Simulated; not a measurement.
# CH4FGaOS: a spread of methods and bases, part 2 of 2

Gaussian basis; the settings change from run to run. The steps go on from the part before.

## 6. wB97X/ANO-RCC-VTZP

This run has finite nuclei.

The input, in.yaml:

```yaml
crystal:
  periodic: [false, false, false]
  atoms:
    - {symbol: C, position_ang: [1.410656, 0.221788, 0.897022]}
    - {symbol: S, position_ang: [0.676339, 1.449776, -0.234361]}
    - {symbol: Ga, position_ang: [-1.048167, 0.332879, -0.911686]}
    - {symbol: O, position_ang: [-1.391647, -1.314370, -0.345328]}
    - {symbol: F, position_ang: [-2.188507, 1.008080, -2.056797]}
    - {symbol: H, position_ang: [0.734141, -0.018259, 1.714419]}
    - {symbol: H, position_ang: [2.307750, 0.689888, 1.301073]}
    - {symbol: H, position_ang: [1.689360, -0.687332, 0.368527]}
    - {symbol: H, position_ang: [-2.189916, -1.682440, -0.732868]}
basis:
  gaussian: {orbitals: ANO-RCC-VTZP, nuclear_model: gaussian}
hamiltonian: {xc: {name: wB97X}}
```

Run with:

```console
dft run in.yaml --threads 4 --pin off --events-out ev --progress --plain --max-ram 10444MiB
```

Standard output:

```text
Functional definition: wB97X
  name "wB97X"
  cite "Chai & Head-Gordon, J. Chem. Phys. 128, 084106 (2008) doi:10.1063/1.2834918"
  cite "Becke, J. Chem. Phys. 107, 8554 (1997) doi:10.1063/1.475007"
  parameter omega = 0.3/bohr
  parameter cx = 0.157706
  parameter cx1 = 0.726479
  parameter cx2 = 1.04760
  parameter cx3 = -5.70635
  parameter cx4 = 13.2794
  parameter css1 = -4.33879
  parameter css2 = 18.2308
  parameter css3 = -31.7430
  parameter css4 = 17.2901
  parameter cos1 = 2.37031
  parameter cos2 = -11.3995
  parameter cos3 = 6.58405
  parameter cos4 = -3.78132
  # The coefficients of nought are those of the uniform gas.
  exchange = spin_sum(e_x_unif_sr(omega)*poly(b97_u_x, 1 - cx, cx1, cx2, cx3, cx4)) + cx*exact_x_sr(omega)
      + exact_x_lr(omega)
  correlation = spin_sum(e_c_pw_same_spin*poly(b97_u_same, 1, css1, css2, css3, css4))
      + integral(e_c_pw_opposite_spin*poly(b97_u_opposite, 1, cos1, cos2, cos3, cos4))
1705 factors; their error is unknown
382 factors; integrals over basis functions are off by at most 6.6e-6 eV
mean field evaluation 1: about -69629.6916 eV, gradient 6.9e1 eV
mean field evaluation 2: about -69625.5767 eV, gradient 9.2e1 eV
mean field evaluation 4: about -69637.5347 eV, gradient 3.3e0 eV
mean field evaluation 8: about -69637.5542 eV, gradient 8.3e-2 eV
mean field evaluation 16: about -69637.7624 eV, gradient 1.9e-4 eV
mean field -69637.76239559 eV, -2559.1405658672 hartree, gradient 1.7e-5 eV, S^2 0.000000; 0 other end points of the search recorded, 0 dependent functions left out
reference -69637.76233046 eV, -2559.1405634736 hartree; 37, 37 occupied and 186, 186 virtual orbitals, 1705 factors
Total energy: -69637.76233046 eV, -2559.1405634736 hartree
Relativity: scalar
```

It took 7.5 s on 4 threads of Intel Xeon 6975P-C, shared host; peak memory 0.81 GiB.

## 7. B2GP-PLYP/def2-TZVPP

Set apart from the defaults: atoms shaken by 0.03 Å.

The input, in.yaml:

```yaml
crystal:
  periodic: [false, false, false]
  atoms:
    - {symbol: C, position_ang: [1.428431, 0.249705, 0.894143]}
    - {symbol: S, position_ang: [0.677534, 1.480951, -0.207755]}
    - {symbol: Ga, position_ang: [-1.088880, 0.313829, -0.935696]}
    - {symbol: O, position_ang: [-1.390884, -1.370955, -0.310516]}
    - {symbol: F, position_ang: [-2.175801, 0.993395, -2.031410]}
    - {symbol: H, position_ang: [0.729836, 0.032861, 1.721463]}
    - {symbol: H, position_ang: [2.313985, 0.676202, 1.288876]}
    - {symbol: H, position_ang: [1.691502, -0.713498, 0.349662]}
    - {symbol: H, position_ang: [-2.114788, -1.668947, -0.714466]}
basis:
  gaussian: {orbitals: def2-TZVPP}
hamiltonian: {xc: {name: B2GP-PLYP}}
output: {forces: true}
```

The command is unchanged.

Standard output:

```text
Functional definition: B2GP-PLYP
  name "B2GP-PLYP"
  cite "Karton, Tarnopolsky, Lamère, Schatz & Martin, J. Phys. Chem. A 112, 12868 (2008) doi:10.1021/jp801805p"
  cite "Becke, Phys. Rev. A 38, 3098 (1988) doi:10.1103/PhysRevA.38.3098"
  cite "Lee, Yang & Parr, Phys. Rev. B 37, 785 (1988) doi:10.1103/PhysRevB.37.785"
  parameter a = 0.65
  parameter c = 0.36
  exchange = (1 - a)*b88_x + a*exact_x
  correlation = (1 - c)*lyp_c + c*(mp2_os + mp2_ss)
1471 factors; integrals over basis functions are off by at most 9.5e-4 eV
mean field evaluation 1: about -69043.5662 eV, gradient 6.3e1 eV
mean field evaluation 2: about -69043.6985 eV, gradient 6.3e1 eV
mean field evaluation 4: about -69050.2021 eV, gradient 5.5e0 eV
mean field evaluation 8: about -69050.2737 eV, gradient 5.5e-1 eV
mean field evaluation 16: about -69050.2744 eV, gradient 5.0e-4 eV
mean field -69050.27441710 eV, -2537.5507808714 hartree, gradient 1.8e-6 eV, S^2 0.000000; 0 other end points of the search recorded, 0 dependent functions left out
17 core orbitals not correlated: weight in the atoms' cores, before any rotation towards them, 1.000 or more for the frozen orbitals, at most 0.000 for the correlated occupied ones
reference -69050.27453784 eV, -2537.5507853083 hartree; 20, 20 occupied and 202, 202 virtual orbitals, 1471 factors
second order -33.27178802 eV of doubles, -0.00000000 eV of singles
the calculation of the forces begins
Total energy: -69062.25238152 eV, -2537.9909629449 hartree
Atom 0 at     1.428431     0.249705     0.894143 Å, force    -0.912667    -1.946657    -0.339670 eV/Å
Atom 1 at     0.677534     1.480951    -0.207755 Å, force    -0.723702    -0.296647    -0.560896 eV/Å
Atom 2 at    -1.088880     0.313829    -0.935696 Å, force     2.027406    -0.910340     1.992468 eV/Å
Atom 3 at    -1.390884    -1.370955    -0.310516 Å, force     4.500192     2.921395     1.923415 eV/Å
Atom 4 at    -2.175801     0.993395    -2.031410 Å, force    -1.262712     0.675502    -1.245424 eV/Å
Atom 5 at     0.729836     0.032861     1.721463 Å, force     0.544506    -0.029406    -0.471160 eV/Å
Atom 6 at     2.313985     0.676202     1.288876 Å, force     0.770610     0.417652     0.292154 eV/Å
Atom 7 at     1.691502    -0.713498     0.349662 Å, force    -0.399977     1.350449     0.773888 eV/Å
Atom 8 at    -2.114788    -1.668947    -0.714466 Å, force    -4.543655    -2.181949    -2.364773 eV/Å
Dipole moment:     0.128639    -0.235284     0.179316 e Å
```

It took 8 s on 4 threads of Intel Xeon 6975P-C, shared host; peak memory 0.79 GiB.

Largest force 5.700 eV/Å, dipole 1.55 D.

## 8. revPBE0/STO-3G

Set apart from the defaults: density fitting with def2-universal-jkfit, D3(BJ) dispersion, high accuracy.

The input, in.yaml:

```yaml
crystal:
  periodic: [false, false, false]
  atoms:
    - {symbol: C, position_ang: [1.410656, 0.221788, 0.897022]}
    - {symbol: S, position_ang: [0.676339, 1.449776, -0.234361]}
    - {symbol: Ga, position_ang: [-1.048167, 0.332879, -0.911686]}
    - {symbol: O, position_ang: [-1.391647, -1.314370, -0.345328]}
    - {symbol: F, position_ang: [-2.188507, 1.008080, -2.056797]}
    - {symbol: H, position_ang: [0.734141, -0.018259, 1.714419]}
    - {symbol: H, position_ang: [2.307750, 0.689888, 1.301073]}
    - {symbol: H, position_ang: [1.689360, -0.687332, 0.368527]}
    - {symbol: H, position_ang: [-2.189916, -1.682440, -0.732868]}
basis:
  gaussian: {orbitals: STO-3G, fitting: {mean_field: def2-universal-jkfit}}
hamiltonian: {xc: {name: revPBE0}, dispersion: d3bj}
accuracy: high
```

Same command.

Standard output:

```text
Functional definition: revPBE0
  name "revPBE0"
  cite "Zhang & Yang, Phys. Rev. Lett. 80, 890 (1998) doi:10.1103/PhysRevLett.80.890"
  cite "Adamo & Barone, J. Chem. Phys. 110, 6158 (1999) doi:10.1063/1.478522"
  cite "Perdew, Burke & Ernzerhof, Phys. Rev. Lett. 77, 3865 (1996) doi:10.1103/PhysRevLett.77.3865"
  parameter a = 0.25
  parameter kappa = 1.245
  parameter beta = 0.06672455060314922
  exchange = (1 - a)*pbe_x(kappa = kappa, mu = beta*pi^2/3) + a*exact_x
  correlation = pbe_c(beta = beta)
695 factors; integrals over basis functions are off by at most 1.6e-2 eV
mean field evaluation 1: about -67317.6651 eV, gradient 5.0e2 eV
mean field evaluation 2: about -67907.3915 eV, gradient 1.3e2 eV
mean field evaluation 4: about -67349.2512 eV, gradient 2.0e2 eV
mean field evaluation 8: about -68232.3628 eV, gradient 1.2e2 eV
mean field evaluation 16: about -68259.9579 eV, gradient 1.3e-2 eV
mean field -68259.95790508 eV, -2508.5071847505 hartree, gradient 2.8e-8 eV, S^2 0.000000; 0 other end points of the search recorded, 0 dependent functions left out
reference -68259.95790747 eV, -2508.5071848383 hartree; 37, 37 occupied and 9, 9 virtual orbitals, 695 factors
Total energy: -68260.34213604 eV, -2508.5213049777 hartree
```

It took 0.7 s on 4 threads of Intel Xeon 6975P-C, shared host.

## 9. wB97M-V/def2-TZVPP

Options: multiplicity 3, a point charge of -1.00 e beside it.

Changes to in.yaml since step 8:

```diff
@@ -13,4 +13,4 @@
 basis:
-  gaussian: {orbitals: STO-3G, fitting: {mean_field: def2-universal-jkfit}}
-hamiltonian: {xc: {name: revPBE0}, dispersion: d3bj}
-accuracy: high
+  gaussian: {orbitals: def2-TZVPP, point_charges: [{charge: -1.00, position_ang: [5.574, -0.879, 0.920]}]}
+magnetization: {spin_polarized: true, initial_magnetization: 2}
+hamiltonian: {xc: {name: wB97M-V}}
```

The command is unchanged.

Standard output:

```text
Functional definition: wB97M-V
  name "wB97M-V"
  cite "Mardirossian & Head-Gordon, J. Chem. Phys. 144, 214110 (2016) doi:10.1063/1.4952647"
  cite "Becke, J. Chem. Phys. 107, 8554 (1997) doi:10.1063/1.475007"
  cite "Vydrov & Van Voorhis, J. Chem. Phys. 133, 244103 (2010) doi:10.1063/1.3521275"
  # Of w^i u^j: cxij and so on, Table III.
  parameter omega = 0.3/bohr
  parameter cx = 0.15
  parameter cx01 = 1.007
  parameter cx10 = 0.259
  parameter css00 = 0.443
  parameter css04 = -1.437
  parameter css10 = -4.535
  parameter css20 = -3.390
  parameter css43 = 4.278
  parameter cos00 = 1.000
  parameter cos10 = 1.358
  parameter cos20 = 2.924
  parameter cos21 = -8.812
  parameter cos60 = -1.390
  parameter cos61 = 9.142
  parameter b = 6.0
  parameter c = 0.01
  gx(w, u) = 1 - cx + cx01*u + cx10*w
  gss(w, u) = css00 + css04*u^4 + css10*w + css20*w^2 + css43*w^4*u^3
  gos(w, u) = cos00 + cos10*w + (cos20 + cos21*u)*w^2 + (cos60 + cos61*u)*w^6
  exchange = spin_sum(e_x_unif_sr(omega)*gx(b97_w, b97_u_x)) + cx*exact_x_sr(omega) + exact_x_lr(omega)
  correlation = spin_sum(e_c_pw_mod_same_spin*gss(b97_w, b97_u_same))
      + integral(e_c_pw_mod_opposite_spin*gos(b97_w_opposite, b97_u_opposite)) + vv10(b, c)
1417 factors; their error is unknown
303 factors; integrals over basis functions are off by at most 7.2e-6 eV
mean field evaluation 1: about -69065.9864 eV, gradient 5.2e1 eV
mean field evaluation 2: about -69043.2336 eV, gradient 8.9e1 eV
mean field evaluation 4: about -69075.4183 eV, gradient 5.9e0 eV
mean field evaluation 8: about -69075.6142 eV, gradient 2.0e-1 eV
mean field evaluation 16: about -69075.7366 eV, gradient 2.1e-2 eV
mean field evaluation 32: about -69075.7367 eV, gradient 7.9e-5 eV
mean field -69075.73668915 eV, -2538.4865021102 hartree, gradient 3.0e-5 eV, S^2 2.005097; 6 other end points of the search recorded, 0 dependent functions left out
reference -69075.73673637 eV, -2538.4865038457 hartree; 38, 36 occupied and 201, 203 virtual orbitals, 1417 factors
Total energy: -69075.73673637 eV, -2538.4865038457 hartree
```

Run time: 32 s. Hardware: 4 threads of Intel Xeon 6975P-C, shared host; peak memory 1.7 GiB.

⟨S²⟩ 2.005.

## 10. rPW86-PBE/aug-cc-pVTZ

Set apart from the defaults: multiplicity 3, atoms shaken by 0.15 Å, D4 dispersion.

The input, in.yaml:

```yaml
crystal:
  periodic: [false, false, false]
  atoms:
    - {symbol: C, position_ang: [1.609982, 0.141122, 0.690695]}
    - {symbol: S, position_ang: [0.488689, 1.462005, -0.234024]}
    - {symbol: Ga, position_ang: [-0.983264, 0.519758, -0.750700]}
    - {symbol: O, position_ang: [-1.465930, -1.268222, -0.382581]}
    - {symbol: F, position_ang: [-2.105283, 1.218814, -2.095914]}
    - {symbol: H, position_ang: [1.039629, -0.088850, 1.693352]}
    - {symbol: H, position_ang: [2.147197, 0.907838, 1.196809]}
    - {symbol: H, position_ang: [1.775276, -0.722010, 0.246044]}
    - {symbol: H, position_ang: [-2.199993, -1.810516, -0.677963]}
basis:
  gaussian: {orbitals: aug-cc-pVTZ}
magnetization: {spin_polarized: true, initial_magnetization: 2}
hamiltonian: {xc: {name: rPW86-PBE}, dispersion: d4}
```

The command is unchanged.

Standard output:

```text
Functional definition: rPW86-PBE
  name "rPW86-PBE"
  cite "Murray, Lee & Langreth, J. Chem. Theory Comput. 5, 2754 (2009) doi:10.1021/ct900365q"
  cite "Perdew, Burke & Ernzerhof, Phys. Rev. Lett. 77, 3865 (1996) doi:10.1103/PhysRevLett.77.3865"
  parent pbe
  exchange = rpw86_x
  correlation = pbe_c
1652 factors; their error is unknown
mean field evaluation 1: about -69096.0051 eV, gradient 8.3e1 eV
mean field evaluation 2: about -68908.1170 eV, gradient 1.9e2 eV
mean field evaluation 4: about -69107.7416 eV, gradient 4.6e1 eV
mean field evaluation 8: about -69120.5351 eV, gradient 8.1e0 eV
mean field evaluation 16: about -69120.8772 eV, gradient 5.4e-2 eV
mean field evaluation 32: about -69120.8341 eV, gradient 4.4e-4 eV
mean field evaluation 64: about -69120.7407 eV, gradient 8.8e-1 eV
mean field evaluation 96: about -69120.5571 eV, gradient 1.5e0 eV
mean field -69120.83406219 eV, -2540.1438000015 hartree, gradient 3.5e-6 eV, S^2 2.004774; 8 other end points of the search recorded, 0 dependent functions left out
reference -69120.83424929 eV, -2540.1438068771 hartree; 38, 36 occupied and 301, 303 virtual orbitals, 1652 factors
Total energy: -69121.06873613 eV, -2540.1524241097 hartree
```

Run time: 33 s. Hardware: 4 threads of Intel Xeon 6975P-C, shared host; peak memory 1.3 GiB.

⟨S²⟩ 2.005.

## 11. The runs in one table

| level | charge | multiplicity | geometry | functions | energy (eV) | time |
| --- | --- | --- | --- | --- | --- | --- |
| wPBEh/cc-pVTZ-DK | 0 | 3 | shaken | 223 | -69616.473 | 10 s |
| wPBEh/ANO-RCC-VTZP | 0 | 1 | relaxed | 223 | -69621.988 | 3.9 s |
| PBE-QIDH/cc-pVDZ | -1 | 2 | relaxed | 107 | -69048.463 | 16 s |
| r2SCAN/def2-TZVP | 0 | 1 | scaled | 202 | -69081.376 | 2 s |
| wB97X/ANO-RCC-VTZP | 0 | 1 | relaxed | 223 | -69637.762 | 7.5 s |
| B2GP-PLYP/def2-TZVPP | 0 | 1 | shaken | 239 | -69062.252 | 8 s |
| revPBE0/STO-3G | 0 | 1 | relaxed | 46 | -68260.342 | 0.7 s |
| wB97M-V/def2-TZVPP | 0 | 3 | relaxed, point charge | 239 | -69075.737 | 32 s |
| rPW86-PBE/aug-cc-pVTZ | 0 | 3 | shaken | 339 | -69121.069 | 33 s |

## 12. What came out

The summary covers parts 1 to 2.

| quantity | value |
| --- | --- |
| runs | 9 |
| quickest | revPBE0/STO-3G, 0.7 s |
| slowest | rPW86-PBE/aug-cc-pVTZ, 33 s |
| spread of total energies, same state and geometry | 1377.4 eV |

**Reading.** rPW86-PBE/aug-cc-pVTZ took 46 times as long as revPBE0/STO-3G. The jobs differ in tasks and options as well as level. The totals spread over 1377 eV; they can't be compared across methods or bases. Some of these runs are scalar-relativistic and others not, which shifts the totals of all-electron atoms past neon by several eV an atom and more; core potentials, where a basis has them, take the core out of the total altogether.
